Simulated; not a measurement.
# NaCNO: one cell under several functionals

Aim: hold the geometry of NaCNO and change the functional (LDA, PBEsol, PBE), with LAPW and PAW, to see how pressure and electronic structure move.

Method: DFT, scalar-relativistic, functionals as named in each step.

### Step 1. The structure to begin with

It takes space group R3m (No. 160, trigonal). Conventional cell: a = 3.673 Å, b = 3.673 Å, c = 15.195 Å, α = 90.00°, β = 90.00°, γ = 120.00°. Na (site symmetry 3m) is surrounded by 3 N at 2.47 Å and 3 O at 2.52 Å. Around C (site symmetry 3m) lie 1 N at 1.19 Å and 1 O at 1.23 Å. N (site symmetry 3m) is surrounded by 1 C at 1.19 Å. Around O (site symmetry 3m) lie 1 C at 1.23 Å.

Structure file:

```cif
data_structure
_symmetry_space_group_name_H-M 'P 1'
_symmetry_Int_Tables_number 1
_cell_length_a 5.4908
_cell_length_b 5.4908
_cell_length_c 5.4908
_cell_angle_alpha 39.076
_cell_angle_beta 39.076
_cell_angle_gamma 39.076
_cell_volume 59.16
loop_
_atom_site_label
_atom_site_type_symbol
_atom_site_fract_x
_atom_site_fract_y
_atom_site_fract_z
_atom_site_occupancy
Na1 Na 0.50524 0.50524 0.50524 1
C1 C 0.00078 0.00078 0.00078 1
N1 N 0.92220 0.92220 0.92220 1
O1 O 0.08178 0.08178 0.08178 1
```

Atoms are numbered in the order of the input: Na1, C2, N3, O4.

### Step 2. LDA, LAPW

File input.yaml:

```yaml
crystal:
  lattice:
    - [1.8362941924, 1.0601849463, 5.064873833]
    - [-1.8362941924, 1.0601849463, 5.064873833]
    - [0.0, -2.1203698926, 5.064873833]
  atoms:
    - { symbol: Na, position: [0.50524, 0.50524, 0.50524] }
    - { symbol: C, position: [0.000782, 0.000782, 0.000782] }
    - { symbol: "N", position: [0.922202, 0.922202, 0.922202] }
    - { symbol: O, position: [0.081775, 0.081775, 0.081775] }
kpoints:
  mp_grid: { grid: [8, 8, 8] }
  band_path:
    path:
      - [0.0, 0.0, 0.0]
      - [-0.5, -0.5, -0.5]
      - [-0.5, -0.1958768811, -0.8041231189]
      - [-0.1958768811, 0.1958768811, -0.5]
      - [0.0, 0.0, -0.5]
      - [0.0, 0.0, 0.0]
      - [0.0, 0.3479384405, -0.3479384405]
      - [-0.3479384405, 0.0, -0.6520615595]
      - [-0.5, 0.0, -0.5]
    npoints: 5
scf:
  occupations: { method: fermi_dirac, width: 0.01 }
hamiltonian:
  xc: lda
  pseudopotentials: { kind: all_electron, lapw: { basis_error: 0.001 } }
output:
  forces: true
  stress: true
  eigenvalues: true
```

The run is started by

```sh
> dft run input.yaml --threads 1 --pin off --max-ram 4096MiB --backend cpu --events-out ev --progress --plain --runs-dir out
```

The program printed, shortened:

```text
[...]
Pseudopotentials: kind: all_electron
Pseudopotential: Na, LAPW, valence charge 11, Koelling and Harmon's equation, gaussian nucleus
Pseudopotential: C, LAPW, valence charge 6, Koelling and Harmon's equation, gaussian nucleus
Pseudopotential: N, LAPW, valence charge 7, Koelling and Harmon's equation, gaussian nucleus
Pseudopotential: O, LAPW, valence charge 8, Koelling and Harmon's equation, gaussian nucleus
Functional definition: SPW92
[...]
Crystal: 4 atoms, lattice volume = 59.162 Å³
Basis set: ecut = 793.6528552029032 eV, 3047 PW (Γ), FFT grids on a1−a3, a2−a3, a3, exchange–correlation at level 2
Bands: 20, of which v1, the nominal top of the filled ones, is band 16 counted from 1 (15 counted from 0)
Symmetry: 6 space group operations
Space group: R3m (ITA 160), of the structure as read, at distance tolerance 3.9e-5 Å
k-points: 65 of 512 (time reversal used)
[...]
SCF iter   1: F=—  HF=-8949.593007 eV  |F-HF|=—  |Δ(HF+E_count)|=         —  Δρ=1.15e-1  dr2=8.60e0  ethr=2.68e-2  ⟨swp⟩=2.0  Hψ=8329  notcnv=0
[...]
the basis was enlarged: its passes take 37.9 KiB over the memory plan, 1 of 1 planned eigensolver slots
[...]
SCF iter   9: F=-8946.535469 eV  HF=-8946.535469 eV  |F-HF|=1.85e-8  |Δ(HF+E_count)|=   9.00e-8  Δρ=5.65e-6  dr2=1.96e-8  ethr=9.49e-10  ⟨swp⟩=3.0  Hψ=3604  notcnv=0
[...]
NSCF: frozen V_eff on 41 k-points
SCF converged after 9 iterations
Free energy (F): -8946.535469 eV
[...]
E sigma→0 (E₀):  -8946.535469 eV
Fermi energy:    2.564712 eV
[...]
--- Forces (eV/Å), atoms counted from 1 ---
  atom   1  Na    -0.00000000    -0.00000000     0.05135829
  atom   2  C      0.00000000    -0.00000000     0.23726584
  atom   3  N      0.00000000    -0.00000000     0.65537353
  atom   4  O     -0.00000000     0.00000000    -0.94389955
[...]
--- Stress (GPa, compression-positive) ---
       -2.972579       0.000000       0.000000
        0.000000      -2.972579       0.000000
        0.000000       0.000000      -8.958598
  P = ⅓ Tr σ = -4.9679 GPa (-49.679 kbar)
--- Band table (eV; the first three rows and the last of 65) ---
  k-point 0: bands = ["-1019.4512", "-500.7055", "-369.9857", "-261.9497", "-47.7929", "-20.3627", "-20.2763", "-20.2763", "-19.7055", "-15.0597", "-6.0953", "-3.3835", "-3.3835", "-2.5280", "0.3292", "0.3292", "4.6212", "8.3331", "8.3331", "9.8230"]
[...]
```

It took 3.1 min on 1 thread of Arm Neoverse V1, shared host; peak memory 2.9 GiB.

This run gives: pressure -4.97 GPa; gap 4.12 eV, indirect from T to Γ; largest force 0.944 eV/Å.

### Step 3. LDA, PAW

input.yaml, as its differences from that of step 2:

```diff
@@ -28,3 +28,3 @@
   xc: lda
-  pseudopotentials: { kind: all_electron, lapw: { basis_error: 0.001 } }
+  pseudopotentials: { kind: paw }
 output:
@@ -33 +33,2 @@
   eigenvalues: true
+  efg: { contact_densities: true }
```

The run is started by

```sh
> dft run input.yaml --threads 1 --pin off --max-ram 4096MiB --backend cpu --events-out ev --progress --plain --runs-dir out
```

The program printed, shortened:

```text
[...]
Pseudopotentials: kind: paw
Pseudopotential: Na, paw, valence charge 9, recommended cutoff 420 eV (normal)
Pseudopotential: C, paw, valence charge 4, recommended cutoff 420 eV (normal)
Pseudopotential: N, paw, valence charge 5, recommended cutoff 420 eV (normal)
Pseudopotential: O, paw, valence charge 6, recommended cutoff 420 eV (normal)
[... 1 set-up line as earlier in the session ...]
[...]
Crystal: 4 atoms, lattice volume = 59.162 Å³
Basis set: ecut = 420 eV, 1163 PW (Γ), FFT grids on a1−a3, a2−a3, a3
Bands: 16, of which v1, the nominal top of the filled ones, is band 12 counted from 1 (11 counted from 0)
[... 2 set-up lines as earlier in the session ...]
k-points: 65 of 512 (time reversal used)
[...]
  P = ⅓ Tr σ = -5.0205 GPa (-50.205 kbar)
--- PAW observables at the nuclei: V_zz in 10²¹ V/m², potentials from the cell's mean, atoms counted from 1 ---
  atom   1  Na V_zz =    +0.387264   η = 0.0000   by run symmetry: allowed
            electrostatic potential = -974.010240 V   contact ρ = 5836.338105 e/Å³
  atom   2  C  V_zz =    -2.563279   η = 0.0000   by run symmetry: allowed
            electrostatic potential = -407.239653 V   contact ρ = 852.522091 e/Å³
  atom   3  N  V_zz =    -1.208240   η = 0.0000   by run symmetry: allowed
            electrostatic potential = -508.702958 V   contact ρ = 1392.249369 e/Å³
  atom   4  O  V_zz =   +10.983458   η = 0.0000   by run symmetry: allowed
            electrostatic potential = -614.962875 V   contact ρ = 2124.648257 e/Å³
--- Band table (eV; the first three rows and the last of 65) ---
  k-point 0: bands = ["-47.7613", "-20.3378", "-20.2504", "-20.2504", "-19.6816", "-15.0242", "-6.0595", "-3.3610", "-3.3610", "-2.4971", "0.3621", "0.3621", "4.6515", "8.3602", "8.3602", "9.8558"]
[...]
```

Run time: 9.5 s. Hardware: 1 thread of Arm Neoverse V1, shared host; peak memory 0.38 GiB.

Result: pressure -5.02 GPa; gap 4.12 eV, indirect from T to Γ; largest force 0.976 eV/Å; Vzz Na1 0.39 (η = 0.00), C2 -2.56 (η = 0.00), N3 -1.21 (η = 0.00), O4 10.98 (η = 0.00) (10²¹ V/m²).

### Step 4. PBEsol, LAPW

input.yaml, as its differences from that of step 3:

```diff
@@ -27,4 +27,4 @@
 hamiltonian:
-  xc: lda
-  pseudopotentials: { kind: paw }
+  xc: pbesol
+  pseudopotentials: { kind: all_electron, lapw: { basis_error: 0.001 } }
 output:
@@ -33,2 +33 @@
   eigenvalues: true
-  efg: { contact_densities: true }
```

The run is started by

```sh
> dft run input.yaml --threads 1 --pin off --max-ram 4096MiB --backend cpu --events-out ev --progress --plain --runs-dir out
```

The program printed, shortened:

```text
[...]
[... 5 set-up lines as earlier in the session ...]
Functional definition: PBEsol
[...]
Crystal: 4 atoms, lattice volume = 59.162 Å³
Basis set: ecut = 789.2847943033805 eV, 2999 PW (Γ), FFT grids on a1−a3, a2−a3, a3, exchange–correlation at level 2
Bands: 20, of which v1, the nominal top of the filled ones, is band 16 counted from 1 (15 counted from 0)
[... 2 set-up lines as earlier in the session ...]
k-points: 65 of 512 (time reversal used)
[...]
the basis was enlarged: its passes take 85.8 KiB over the memory plan, 1 of 1 planned eigensolver slots
[...]
SCF iter   9: F=-8969.793086 eV  HF=-8969.793086 eV  |F-HF|=4.75e-9  |Δ(HF+E_count)|=   8.02e-7  Δρ=7.02e-6  dr2=3.05e-8  ethr=1.15e-9  ⟨swp⟩=3.0  Hψ=3613  notcnv=0
[...]
NSCF: frozen V_eff on 41 k-points
SCF converged after 9 iterations
Free energy (F): -8969.793086 eV
[...]
E sigma→0 (E₀):  -8969.793086 eV
Fermi energy:    2.954132 eV
[...]
--- Forces (eV/Å), atoms counted from 1 ---
  atom   1  Na     0.00000000    -0.00000000     0.04826156
  atom   2  C      0.00000000    -0.00000000     0.29989995
  atom   3  N      0.00000000     0.00000000     0.23983910
  atom   4  O      0.00000000     0.00000000    -0.58780854
[...]
--- Stress (GPa, compression-positive) ---
       -0.834176       0.000000       0.000000
        0.000000      -0.834176       0.000000
        0.000000       0.000000      -3.965553
  P = ⅓ Tr σ = -1.8780 GPa (-18.780 kbar)
--- Band table (eV; the first three rows and the last of 65) ---
[... band rows left out ...]
[...]
```

Run time: 3.2 min. Hardware: 1 thread of Arm Neoverse V1, shared host; peak memory 2.8 GiB.

Read from it: pressure -1.88 GPa; gap 4.36 eV, indirect from T to Γ; largest force 0.588 eV/Å.

### Step 5. PBEsol, PAW

input.yaml, as its differences from that of step 4:

```diff
@@ -28,3 +28,3 @@
   xc: pbesol
-  pseudopotentials: { kind: all_electron, lapw: { basis_error: 0.001 } }
+  pseudopotentials: { kind: paw }
 output:
@@ -33 +33,2 @@
   eigenvalues: true
+  efg: { contact_densities: true }
```

The run is started by

```sh
> dft run input.yaml --threads 1 --pin off --max-ram 4096MiB --backend cpu --events-out ev --progress --plain --runs-dir out
```

The program printed, shortened:

```text
[...]
[... 6 set-up lines as earlier in the session ...]
[...]
Crystal: 4 atoms, lattice volume = 59.162 Å³
Basis set: ecut = 420 eV, 1163 PW (Γ), FFT grids on a1−a3, a2−a3, a3, exchange–correlation on 50×50×80 points (8 copies of the dense FFT grid, shifted against one another)
Bands: 16, of which v1, the nominal top of the filled ones, is band 12 counted from 1 (11 counted from 0)
[... 2 set-up lines as earlier in the session ...]
k-points: 65 of 512 (time reversal used)
[...]
  P = ⅓ Tr σ = -1.8431 GPa (-18.431 kbar)
--- PAW observables at the nuclei: V_zz in 10²¹ V/m², potentials from the cell's mean, atoms counted from 1 ---
  atom   1  Na V_zz =    +0.372813   η = 0.0000   by run symmetry: allowed
            electrostatic potential = -974.425840 V   contact ρ = 5875.766425 e/Å³
  atom   2  C  V_zz =    -2.517805   η = 0.0000   by run symmetry: allowed
            electrostatic potential = -407.205270 V   contact ρ = 861.970443 e/Å³
  atom   3  N  V_zz =    -1.022672   η = 0.0000   by run symmetry: allowed
            electrostatic potential = -508.657436 V   contact ρ = 1405.859520 e/Å³
  atom   4  O  V_zz =   +11.220918   η = 0.0000   by run symmetry: allowed
            electrostatic potential = -614.979764 V   contact ρ = 2143.346998 e/Å³
--- Band table (eV; the first three rows and the last of 65) ---
  k-point 0: bands = ["-47.8749", "-20.0421", "-19.9387", "-19.9387", "-19.5746", "-14.8947", "-5.8531", "-3.0858", "-3.0858", "-2.2649", "0.6374", "0.6374", "5.1603", "8.7008", "8.7008", "10.3875"]
[...]
```

Run time: 9.7 s. Hardware: 1 thread of Arm Neoverse V1, shared host; peak memory 0.39 GiB.

Read from it: pressure -1.84 GPa; gap 4.36 eV, indirect from T to Γ; largest force 0.570 eV/Å; Vzz Na1 0.37 (η = 0.00), C2 -2.52 (η = 0.00), N3 -1.02 (η = 0.00), O4 11.22 (η = 0.00) (10²¹ V/m²).

(Part 1 of 2 ends here.)
